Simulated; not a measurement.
# MoNH2+ (triplet): inputs that go wrong

2 inputs are run for MoNH2+ (triplet) as typed; the log has to tell whether the result can be used and what must change.

The runs use an electronic-structure code, Gaussian basis; the settings change from run to run.

18 further runs of the same task are left out: 3 for a known fault of the program, 7 that didn't finish, 8 set aside as unsound or not needed.

### 1 What is computed

The geometry is a PBE0/def2-TZVP stationary point (not a proven minimum) of the parent state, kept for this charge and spin. No spin-orbit coupling is included. Elements past krypton take def2 core potentials.

4 atoms, charge 1, spin multiplicity 3.

Atoms are counted from 1 here; the program's logs count them from 0.

Bond lengths: Mo1–N2 1.850 Å, N2–H3 1.021 Å, N2–H4 1.021 Å. Angles: Mo1–N2–H3 125.2°, Mo1–N2–H4 125.2°, H3–N2–H4 109.5°.

### 2 Attempt 1

File in.yaml:

```yaml
crystal:
  periodic: [false, false, false]
  atoms:
    - {symbol: Mo, position_ang: [0.000000, 0.000000, 0.275330]}
    - {symbol: N, position_ang: [0.000000, 0.000000, -1.574476]}
    - {symbol: H, position_ang: [0.000000, 0.834104, -2.163778]}
    - {symbol: H, position_ang: [0.000000, -0.834104, -2.163778]}
basis:
  gaussian: {orbitals: def2-SVP, fitting: {mean_field: def2-universal-jkfit}, point_charges: [{charge: 0.50, position_ang: [3.434, 0.818, 0.676]}]}
total_charge: 1
magnetization: {spin_polarized: false, initial_magnetization: 2}
correlation: {method: CCSDT(Q), electrons: valence}
```

Command:

```bash
dft run in.yaml --threads 1 --pin off --events-out ev --progress --plain --max-ram 2393MiB
```

Standard output:

```text
Error: YAML parse error: error: line 12 column 23: unknown variant `CCSDT(Q)`, expected one of mp2, rpa, ccsd, ccsd_t, bccd, bccd_t, ccsdt, ccsdt_q, ccsdt_q_b, ccsdtq, fci, sc_nevpt2, fic_nevpt4_sd, fic_mrcisd_q, fic_mrcisd_q_relaxed
  --> <input>:12:23
   |
10 | total_charge: 1
11 | magnetization: {spin_polarized: false, initial_magnetization: 2}
12 | correlation: {method: CCSDT(Q), electrons: valence}
   |                       ^ unknown variant `CCSDT(Q)`, expected one of mp2, rpa, ccsd, ccsd_t, bccd, bccd_t, ccsdt, ccsdt_q, ccsdt_q_b, ccsdtq, fci, sc_nevpt2, fic_nevpt4_sd, fic_mrcisd_q, fic_mrcisd_q_relaxed
```

Wall time 0.03 s (1 thread of Arm Neoverse V1, shared host).

Diagnosis: The run was refused. The method's name isn't one that the program knows. Fix: name one from the list in the message.

### 3 Attempt 2

File in.yaml:

```yaml
crystal:
  periodic: [false, false, false]
  atoms:
    - {symbol: Mo, position_ang: [0.000000, 0.000000, 0.275330]}
    - {symbol: N, position_ang: [0.000000, 0.000000, -1.574476]}
    - {symbol: H, position_ang: [0.000000, 0.834104, -2.163778]}
    - {symbol: H, position_ang: [0.000000, -0.834104, -2.163778]}
basis:
  gaussian: {orbitals: def2-SVP}
total_charge: 1
magnetization: {spin_polarized: false, initial_magnetization: 2}
correlation: {method: sc_nevpt2, electrons: outside_noble_gas, active_space: {window: {electrons: 2, orbitals: 1}}}
accuracy: high
```

Launched as before.

Standard output:

```text
Functional definition: HF
  name "HF"
  cite "Fock, Z. Phys. 61, 126 (1930) doi:10.1007/BF01340294"
  parent pbe
  exchange = exact_x
  correlation = 0
1199 factors; integrals over basis functions are off by at most 3.3e-9 eV
mean field evaluation 1: about -3331.4505 eV, gradient 5.9e1 eV
mean field evaluation 2: about -3331.5661 eV, gradient 5.9e1 eV
mean field evaluation 4: about -3338.7972 eV, gradient 1.8e1 eV
mean field evaluation 8: about -3340.1889 eV, gradient 1.5e0 eV
mean field evaluation 16: about -3340.5574 eV, gradient 4.8e-1 eV
mean field evaluation 32: about -3340.5963 eV, gradient 5.1e-4 eV
mean field evaluation 64: about -3340.8226 eV, gradient 1.7e0 eV
mean field evaluation 96: about -3340.5928 eV, gradient 7.7e-1 eV
mean field evaluation 128: about -3339.9631 eV, gradient 4.8e-1 eV
mean field evaluation 160: about -3340.0059 eV, gradient 1.1e-8 eV
mean field evaluation 192: about -3340.5773 eV, gradient 7.3e-1 eV
mean field evaluation 224: about -3341.0109 eV, gradient 5.7e0 eV
mean field evaluation 256: about -3340.4417 eV, gradient 9.0e0 eV
mean field evaluation 288: about -3341.2046 eV, gradient 6.2e-2 eV
mean field evaluation 320: about -3340.0700 eV, gradient 2.0e0 eV
mean field evaluation 352: about -3341.0088 eV, gradient 2.7e-4 eV
mean field evaluation 384: about -3341.1768 eV, gradient 4.4e-1 eV
mean field evaluation 416: about -3335.0206 eV, gradient 3.2e1 eV
mean field evaluation 448: about -3336.8061 eV, gradient 1.9e0 eV
mean field evaluation 480: about -3340.2247 eV, gradient 8.6e-1 eV
mean field evaluation 512: about -3340.5823 eV, gradient 4.7e-1 eV
mean field evaluation 544: about -3341.0245 eV, gradient 9.2e-8 eV
mean field -3341.20461914 eV, -122.7870050034 hartree, gradient 3.8e-9 eV, S^2 2.000000; 25 other end points of the search recorded, 0 dependent functions left out
reference -3341.20461914 eV, -122.7870050034 hartree; 12, 10 occupied and 43, 45 virtual orbitals, 1199 factors
Error: 2 electrons in 1 orbitals form no window around the highest filled level of the reference
```

Wall time 9 s (1 thread of Arm Neoverse V1, shared host).

**Diagnosis.** The run stopped with an error. The active window can't be built from these electrons and orbitals. To mend it, choose counts that fit the spin, the electrons and the basis.

### 4 Summary

```
attempt                 level                ended                                                               cause    time
      1   'CCSDT(Q)'/def2-SVP              refused                  the method's name isn't one that the program knows  0.03 s
      2  NEVPT2(2,1)/def2-SVP  stopped by an error  the active window can't be built from these electrons and orbitals     9 s
```

1 refused, 1 stopped by an error.
